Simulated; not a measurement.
# LuSb: elastic constants, part 2 of 2

Aim: for LuSb, tighten the relaxation for response calculations and compute the elastic constants.

DFT PBE, scalar-relativistic, plane waves, PAW. The steps go on from the part before.

**3. Elastic constants, atoms relaxed**

Input file input.yaml:

```yaml
crystal:
  lattice:
    - [0.0, 3.0460123523, 3.0460123523]
    - [3.0460123523, 0.0, 3.0460123523]
    - [3.0460123523, 3.0460123523, 0.0]
  atoms:
    - { symbol: Lu, position: [0.0, 0.0, 0.0] }
    - { symbol: Sb, position: [0.5, 0.5, 0.5] }
basis:
  ecutwfc: 420
kpoints:
  mp_grid: { grid: [12, 12, 12] }
hamiltonian:
  xc: pbe
scf:
  occupations: { method: fermi_dirac, width: 0.15 }
output:
  forces: true
  stress: true
  eigenvalues: true
elastic:
  mode: relaxed_ion
  amplitude: 0.005
```

On the command line:

```
$ dft run input.yaml --threads 1 --pin off --max-ram 2560MiB --backend cpu --events-out ev --progress --plain --runs-dir out
```

The log of the run:

```text
Warning: RAYON_NUM_THREADS=1 ignored (pool sized by the plan → 1); use --threads N
band count auto-derived: 26 (N_el = 40.0; filled up to band 20; 24 by the electrons, moments and atoms)
Engine: dft, aarch64-unknown-linux-gnu
Pseudopotentials: kind: paw
Pseudopotential: Lu, paw, valence charge 25, recommended cutoff 420 eV (normal), Lu.paw
Pseudopotential: Sb, paw, valence charge 15, recommended cutoff 420 eV (normal), Sb.paw
Functional definition: PBE
  parameter kappa = 0.804
  parameter beta = 0.06672455060314922
  exchange = pbe_x(kappa = kappa, mu = beta*pi^2/3)
  correlation = pbe_c(beta = beta)
Crystal: 2 atoms, lattice volume = 56.523 Å³
Basis set: ecut = 420 eV, 1067 PW (Γ), exchange–correlation on 60×60×60 points (8 copies of the dense FFT grid, shifted against one another)
Bands: 26, of which v1, the nominal top of the filled ones, is band 20 counted from 1 (19 counted from 0)
Symmetry: 48 space group operations
Space group: Fm-3m (ITA 225), of the structure as read, at distance tolerance 3.8e-5 Å
k-points: 72 of 1728
Non-local potential: Lu, projectors of the file, l = 0: 3, l = 1: 2, l = 2: 2, l = 3: 3
Non-local potential: Sb, projectors of the file, l = 0: 2, l = 1: 2, l = 2: 2, l = 3: 2
PAW form: soft (Blöchl's): semilocal exchange-correlation on the pseudo side does not see the compensation charge
PAW one-centre angular grid: Lu, 590 points (default); XC on 64 Gauss nodes
PAW one-centre angular grid: Sb, 590 points (default); XC on 64 Gauss nodes
Initial density: superposition of atomic densities (neutral atoms: chi_scale 0, normalization atom), corrected by the library's trained network
Initial wavefunctions: pseudopotential atomic-orbital guess
Functional: x = pbe(κ = 0.804, μ = 0.2195149727645171), c = pbe(β = 0.06672455060314922)
SCF iter   1: F=—  HF=-21218.920495 eV  |F-HF|=—  |Δ(HF+E_count)|=         —  Δρ=9.34e-4  dr2=4.40e-4  ethr=1.77e-3  ⟨swp⟩=5.2  Hψ=8950  notcnv=0
preconditioner: auto → Kerker (q_TF=auto, 2.576 Å⁻¹)  [metal: Δε(μ)=0.155 eV  Ē_g=18.151 eV  σ=0.150 eV  W_gap=0.25  n_scr=14 (ndim 8)  ℏωp=30.4 eV  f_vac=0.000  D(μ)=0.31/eV (n_scr^D=0)]
SCF iter   2: F=—  HF=-21218.917827 eV  |F-HF|=—  |Δ(HF+E_count)|=   2.67e-3  Δρ=9.46e-4  dr2=4.72e-4  ethr=1.10e-6  ⟨swp⟩=3.6  Hψ=5613  notcnv=0
SCF iter   3: F=—  HF=-21218.917555 eV  |F-HF|=—  |Δ(HF+E_count)|=   2.72e-4  Δρ=5.64e-4  dr2=2.11e-4  ethr=1.10e-6  ⟨swp⟩=2.0  Hψ=3096  notcnv=0
SCF iter   4: F=—  HF=-21218.917605 eV  |F-HF|=—  |Δ(HF+E_count)|=   4.99e-5  Δρ=1.95e-4  dr2=2.05e-5  ethr=5.28e-7  ⟨swp⟩=2.0  Hψ=3311  notcnv=0
SCF iter   5: F=—  HF=-21218.917601 eV  |F-HF|=—  |Δ(HF+E_count)|=   3.13e-6  Δρ=4.74e-5  dr2=1.91e-6  ethr=5.13e-8  ⟨swp⟩=2.3  Hψ=3350  notcnv=0
SCF iter   6: F=—  HF=-21218.917604 eV  |F-HF|=—  |Δ(HF+E_count)|=   2.99e-6  Δρ=1.88e-5  dr2=2.32e-7  ethr=4.78e-9  ⟨swp⟩=2.2  Hψ=3310  notcnv=0
SCF iter   7: F=—  HF=-21218.917604 eV  |F-HF|=—  |Δ(HF+E_count)|=   1.91e-7  Δρ=1.35e-5  dr2=8.45e-8  ethr=5.79e-10  ⟨swp⟩=2.2  Hψ=3465  notcnv=0
SCF iter   8: F=—  HF=-21218.917604 eV  |F-HF|=—  |Δ(HF+E_count)|=   3.09e-7  Δρ=2.22e-6  dr2=3.65e-9  ethr=2.11e-10  ⟨swp⟩=3.0  Hψ=3811  notcnv=0
SCF iter   9: F=—  HF=-21218.917604 eV  |F-HF|=—  |Δ(HF+E_count)|=   3.34e-9  Δρ=9.08e-7  dr2=3.76e-10  ethr=9.13e-12  ⟨swp⟩=2.9  Hψ=3710  notcnv=0
SCF iter  10: F=—  HF=-21218.917604 eV  |F-HF|=—  |Δ(HF+E_count)|=   2.90e-9  Δρ=1.77e-7  dr2=1.54e-11  ethr=9.40e-13 (applied; sched 1.00e-12)  ⟨swp⟩=3.0  Hψ=3873  notcnv=0
[... 2 lines left out ...]
SCF 1 converged in 12 iterations: F = -21218.917604 eV  dr2 = 8.73e-15
Crystal: 2 atoms, lattice volume = 55.958 Å³
Symmetry: 16 space group operations
k-points: 163 of 1728
Initial density: handed on by an earlier stage of this run
Initial wavefunctions: those handed on with the density
[... 2 lines left out ...]
preconditioner: auto → Kerker (q_TF=auto, 2.580 Å⁻¹)  [metal: Δε(μ)=0.150 eV  Ē_g=18.191 eV  σ=0.150 eV  W_gap=0.24  n_scr=14 (ndim 8)  ℏωp=30.6 eV  f_vac=0.000  D(μ)=0.31/eV (n_scr^D=0)]
[... 12 lines left out ...]
SCF 2 converged in 13 iterations: F = -21218.914833 eV  dr2 = 6.21e-15
Crystal: 2 atoms, lattice volume = 57.088 Å³
Basis set: ecut = 420 eV, 1107 PW (Γ), exchange–correlation on 60×60×60 points (8 copies of the dense FFT grid, shifted against one another)
[... 2 lines left out ...]
preconditioner: auto → Kerker (q_TF=auto, 2.571 Å⁻¹)  [metal: Δε(μ)=0.139 eV  Ē_g=18.144 eV  σ=0.150 eV  W_gap=0.22  n_scr=14 (ndim 8)  ℏωp=30.3 eV  f_vac=0.000  D(μ)=0.30/eV (n_scr^D=0)]
[... 9 lines left out ...]
SCF 3 converged in 10 iterations: F = -21218.915056 eV  dr2 = 6.47e-15
Crystal: 2 atoms, lattice volume = 56.806 Å³
Basis set: ecut = 420 eV, 1091 PW (Γ), exchange–correlation on 60×60×60 points (8 copies of the dense FFT grid, shifted against one another)
[... 1 line left out ...]
preconditioner: auto → Kerker (q_TF=auto, 2.573 Å⁻¹)  [metal: Δε(μ)=0.147 eV  Ē_g=18.157 eV  σ=0.150 eV  W_gap=0.24  n_scr=14 (ndim 8)  ℏωp=30.4 eV  f_vac=0.000  D(μ)=0.30/eV (n_scr^D=0)]
[... 5 lines left out ...]
SCF 4 converged in 6 iterations: F = -21218.916954 eV  dr2 = 8.95e-15
Crystal: 2 atoms, lattice volume = 56.240 Å³
[... 1 line left out ...]
preconditioner: auto → Kerker (q_TF=auto, 2.578 Å⁻¹)  [metal: Δε(μ)=0.147 eV  Ē_g=18.181 eV  σ=0.150 eV  W_gap=0.24  n_scr=14 (ndim 8)  ℏωp=30.5 eV  f_vac=0.000  D(μ)=0.31/eV (n_scr^D=0)]
[... 5 lines left out ...]
SCF 5 converged in 6 iterations: F = -21218.916925 eV  dr2 = 2.27e-15
Crystal: 2 atoms, lattice volume = 56.522 Å³
Basis set: ecut = 420 eV, 1079 PW (Γ), exchange–correlation on 60×60×60 points (8 copies of the dense FFT grid, shifted against one another)
Symmetry: 8 space group operations
k-points: 280 of 1728
[... 2 lines left out ...]
preconditioner: auto → Kerker (q_TF=auto, 2.576 Å⁻¹)  [metal: Δε(μ)=0.145 eV  Ē_g=18.169 eV  σ=0.150 eV  W_gap=0.24  n_scr=14 (ndim 8)  ℏωp=30.4 eV  f_vac=0.000  D(μ)=0.31/eV (n_scr^D=0)]
[... 10 lines left out ...]
SCF 6 converged in 11 iterations: F = -21218.917151 eV  dr2 = 1.47e-14
[... 10 lines left out ...]
SCF 7 converged in 9 iterations: F = -21218.917151 eV  dr2 = 2.37e-14
Basis set: ecut = 420 eV, 1075 PW (Γ), exchange–correlation on 60×60×60 points (8 copies of the dense FFT grid, shifted against one another)
[... 1 line left out ...]
preconditioner: auto → Kerker (q_TF=auto, 2.576 Å⁻¹)  [metal: Δε(μ)=0.150 eV  Ē_g=18.169 eV  σ=0.150 eV  W_gap=0.24  n_scr=14 (ndim 8)  ℏωp=30.4 eV  f_vac=0.000  D(μ)=0.31/eV (n_scr^D=0)]
[... 1 line left out ...]
SCF iter   3: F=—  HF=-21218.917492 eV  |F-HF|=—  |Δ(HF+E_count)|=   1.21e-7  Δρ=1.15e-7  dr2=4.78e-12  ethr=7.58e-13 (applied; sched 1.00e-12)  ⟨swp⟩=2.0  Hψ=9922  notcnv=0
SCF iter   4: F=—  HF=-21218.917492 eV  |F-HF|=—  |Δ(HF+E_count)|=    0.00e0  Δρ=2.24e-8  dr2=3.85e-13  ethr=1.20e-14 (applied; sched 1.00e-12)  ⟨swp⟩=3.0  Hψ=16110  notcnv=0
SCF iter   5: F=—  HF=-21218.917492 eV  |F-HF|=—  |Δ(HF+E_count)|=    0.00e0  Δρ=1.14e-8  dr2=1.54e-13  ethr=1.00e-12  ⟨swp⟩=6.1  Hψ=35967  notcnv=0
SCF iter   6: F=-21218.917492 eV  HF=-21218.917492 eV  |F-HF|=0.00e0  |Δ(HF+E_count)|=  3.64e-12  Δρ=3.00e-9  dr2=5.31e-15  ethr=1.00e-12  ⟨swp⟩=5.7  Hψ=31990  notcnv=0
SCF 8 converged in 6 iterations: F = -21218.917492 eV  dr2 = 5.31e-15
SCF iter   1: F=—  HF=-21218.917491 eV  |F-HF|=—  |Δ(HF+E_count)|=         —  Δρ=1.00e-5  dr2=1.17e-9  ethr=1.00e-12  ⟨swp⟩=12.5  Hψ=66963  notcnv=0
SCF iter   2: F=—  HF=-21218.917492 eV  |F-HF|=—  |Δ(HF+E_count)|=   3.49e-7  Δρ=5.08e-6  dr2=3.03e-10  ethr=1.00e-12  ⟨swp⟩=1.1  Hψ=9555  notcnv=0
SCF iter   3: F=—  HF=-21218.917492 eV  |F-HF|=—  |Δ(HF+E_count)|=   1.21e-7  Δρ=9.73e-8  dr2=3.61e-12  ethr=7.58e-13 (applied; sched 1.00e-12)  ⟨swp⟩=2.0  Hψ=9882  notcnv=0
SCF iter   4: F=—  HF=-21218.917492 eV  |F-HF|=—  |Δ(HF+E_count)|=  7.28e-12  Δρ=2.19e-8  dr2=3.86e-13  ethr=9.02e-15 (applied; sched 1.00e-12)  ⟨swp⟩=3.0  Hψ=17086  notcnv=0
SCF iter   5: F=—  HF=-21218.917492 eV  |F-HF|=—  |Δ(HF+E_count)|=  3.64e-12  Δρ=1.13e-8  dr2=1.53e-13  ethr=1.00e-12  ⟨swp⟩=6.0  Hψ=35712  notcnv=0
SCF iter   6: F=-21218.917492 eV  HF=-21218.917492 eV  |F-HF|=0.00e0  |Δ(HF+E_count)|=  3.64e-12  Δρ=2.84e-9  dr2=4.46e-15  ethr=1.00e-12  ⟨swp⟩=5.7  Hψ=31965  notcnv=0
SCF 9 converged in 6 iterations: F = -21218.917492 eV  dr2 = 4.46e-15
SCF converged after 12 iterations
Free energy (F): -21218.917604 eV
Harris-Foulkes:  -21218.917604 eV  (|F-HF|=7.28e-12)
Internal energy: -21218.893480 eV  (E = F + TS)
E sigma→0 (E₀):  -21218.905542 eV
Entropy (-TS):   -0.024124 eV (-12.062 meV/atom)
Fermi energy:    12.294944 eV
--- Per-component energies (eV) ---
  E_band       = -173.409123
  E_kinetic    = 626.054794
  E_local      = -8569.817691  (includes V_loc(G=0)·N_el)
  E_nonlocal   = 939.528888
  E_hartree    = 3665.169044
  E_xc         = -357.249587
  E_vxc        = -355.499497  (∫ρ·V_xc dr)
  E_paw        = -11950.855367  (= ΣΔE_a)
  E_vpaw       = -144.013734  (= ΣTr[D̂ρ^β])
  E_aug_tail   = 0.000033  (compensation charges beyond the density's cutoff)
  E_ewald      = -5571.723595
  E_smearing   = -0.024124  (= −TS)
  E_closure    = -0.000000  (closes the sum)
  Σ components = -21218.917604   (vs F -21218.917604, Δ=0.00e0)
--- Forces (eV/Å), atoms counted from 1 ---
  atom   1  Lu    -0.00000000     0.00000000     0.00000000
  atom   2  Sb     0.00000000    -0.00000000    -0.00000000
  max |Σ_I F_I| component: 9.87e-29 eV/Å
--- Stress (GPa, compression-positive) ---
       -0.000060      -0.000000      -0.000000
        0.000000      -0.000060      -0.000000
        0.000000      -0.000000      -0.000060
  P = ⅓ Tr σ = -0.0001 GPa (-0.001 kbar)
--- Band table (eV; the first three rows and the last of 72) ---
  k-point 0: bands = ["-44.3329", "-15.8367", "-15.8367", "-15.8025", "-15.8025", "-15.8025", "-14.9892", "-14.9892", "-14.9892", "1.9071", "6.8956", "6.8956", "6.8956", "6.9083", "6.9357", "6.9357", "6.9357", "13.0782", "13.0782", "13.0782", "13.5046", "13.5046", "13.5046", "14.2093", "14.2093", "15.8218"]
  k-point 1: bands = ["-44.3328", "-15.8408", "-15.8408", "-15.8028", "-15.8023", "-15.8023", "-14.9927", "-14.9849", "-14.9849", "1.9870", "6.8950", "6.8976", "6.8976", "6.9091", "6.9345", "6.9345", "6.9358", "12.1556", "12.5395", "12.5395", "13.6741", "13.6741", "13.8526", "14.7774", "14.7774", "16.4228"]
  k-point 2: bands = ["-44.3326", "-15.8518", "-15.8518", "-15.8037", "-15.8018", "-15.8018", "-15.0021", "-14.9732", "-14.9732", "2.2195", "6.8937", "6.9034", "6.9034", "6.9113", "6.9314", "6.9314", "6.9359", "10.8788", "11.8363", "11.8363", "13.9365", "13.9365", "13.9958", "15.7981", "15.7981", "17.6110"]
  k-point 71: bands = ["-44.3315", "-15.8746", "-15.8359", "-15.8019", "-15.8019", "-15.7956", "-15.0217", "-15.0217", "-14.9653", "3.6195", "6.9085", "6.9160", "6.9160", "6.9251", "6.9251", "6.9256", "6.9429", "9.5401", "9.5401", "9.6006", "14.5801", "14.8214", "14.8214", "16.3008", "16.7464", "19.7865"]
--- Elastic constants: 2 strain directions × 4 members + reference (group order 48) ---
  dense FFT box of the reference and of every strained cell: 30×30×30
  strains applied: 11, 23; error gains: componentwise 1.00 (the most a stress slope's error grows in a printed constant), spectral 1.73 (1 for all six strains in a standard setting)
  C = ∂σ_k/∂η_j (tension-positive GPa; Voigt order 11 22 33 23 13 12):
       150.564     17.477     17.477      0.000      0.000     -0.000
        17.477    150.564     17.477     -0.000     -0.000      0.000
        17.477     17.477    150.564     -0.000     -0.000      0.000
         0.000     -0.000     -0.000     25.575      0.000     -0.000
        -0.000      0.000      0.000     -0.000     25.575     -0.000
         0.000     -0.000      0.000     -0.000      0.000     25.575
  reference stress σ⁰ (GPa):      0.000      0.000      0.000      0.000     -0.000      0.000
  C* (energy form; C + prestress term) asymmetry max|C*_kj − C*_jk| = 1.066e-14 GPa — a small one proves nothing (zero by symmetry where the batch's group is 432, −43m or m−3m); a large one is finite-difference/SCF noise where every solve meets its electron count
  moduli (Voigt/Reuss/Hill, GPa): K = 61.84/61.84/61.84   G = 41.96/33.93/37.95   E = 94.51   ν = 0.245
  mechanically stable: yes (min eigenvalue of sym C = 25.57 GPa)
  strain η (Voigt 11):  stress-route row diagonal C_11 = 150.56 GPa, energy-path curvature d²(F+E_count+ΔE)/dδ²/Ω₀ = 150.57 GPa
    cells at ±δ against ±2δ: C11 150.64 and 150.88 GPa, apart by 0.16 % of the column's largest entry
         δ    σ_11 (GPa)             F (eV)   n_scf  n_hpsi   n_pw
    -1.000e-2      -1.6018      -21218.9148332      13  133940   1107   relax 0 steps, max|allowed force component| 8.80e-29 eV/Å
    -5.000e-3      -0.7764      -21218.9169253       6  102595   1117   relax 0 steps, max|allowed force component| 3.25e-30 eV/Å
     5.000e-3       0.7300      -21218.9169537       6  100899   1125   relax 0 steps, max|allowed force component| 3.25e-30 eV/Å
     1.000e-2       1.4158      -21218.9150558      10  108686   1132   relax 0 steps, max|allowed force component| 1.63e-29 eV/Å
  strain η (Voigt 23):  stress-route row diagonal C_44 = 25.57 GPa, energy-path curvature d²(F+E_count+ΔE)/dδ²/Ω₀ = 25.59 GPa
    cells at ±δ against ±2δ: C44 25.57 and 25.57 GPa, apart by 0.01 % of the column's largest entry
         δ    σ_23 (GPa)             F (eV)   n_scf  n_hpsi   n_pw
    -1.000e-2      -0.2557      -21218.9171508      11  224822   1121   relax 0 steps, max|allowed force component| 7.81e-29 eV/Å
    -5.000e-3      -0.1279      -21218.9174917       6  177351   1124   relax 0 steps, max|allowed force component| 1.50e-28 eV/Å
     5.000e-3       0.1279      -21218.9174917       6  172361   1124   relax 0 steps, max|allowed force component| 5.21e-29 eV/Å
     1.000e-2       0.2557      -21218.9171508       9  178745   1121   relax 0 steps, max|allowed force component| 1.51e-28 eV/Å
```

Wall time 4.9 min (1 thread of Arm Neoverse N1, shared host); peak memory 0.66 GiB.

What follows for a polycrystal (Hill averages; density 8.717 g/cm³):

| quantity | value |
| --- | --- |
| bulk modulus B | 61.8 GPa |
| shear modulus G | 37.9 GPa |
| B/G | 1.63 |
| universal anisotropy index | 1.18 |
| sound speeds v_l, v_t | 3591, 2086 m/s |
| Debye temperature Θ | 226 K |

Young's modulus by Cartesian direction:

```csv
direction,E (GPa)
"(1, 0, 0)",147
"(0, 1, 0)",147
"(0, 0, 1)",147
"(1, 1, 0)",78
"(1, 0, 1)",78
"(0, 1, 1)",78
"(1, 1, 1)",67
```

**4. Outcome**

The summary covers parts 1 to 2.

| quantity | value |
| --- | --- |
| C11, C12, C44 (relaxed-ion) | 151, 17, 26 GPa |
| B, G, E (Hill) (relaxed-ion) | 62, 38, 95 GPa |
| Poisson ratio (relaxed-ion) | 0.25 |
| Debye temperature | 226 K |

What this shows: It is stable against strain: the least eigenvalue of C is 26 GPa. By Pugh's rule of thumb B/G = 1.63 (under 1.75) points to a brittle solid; Young's modulus ranges from about 67 to 147 GPa with direction. Spin-orbit coupling is left out for Lu, Sb. For a metal these values are sensitive to the k mesh. A measured lattice constant a of LuSb is 6.06 Å (quoted in “Electronic structure of RSb (R = Y, Ce, Gd, Dy, Ho, Tm, Lu) studied by angle-resolved photoemission spectroscopy”, 2017, arxiv:1704.06237); the calculated 6.092 Å misses it by +0.5 %. That is the cell relaxed with PBE. The calculation is for a static lattice.
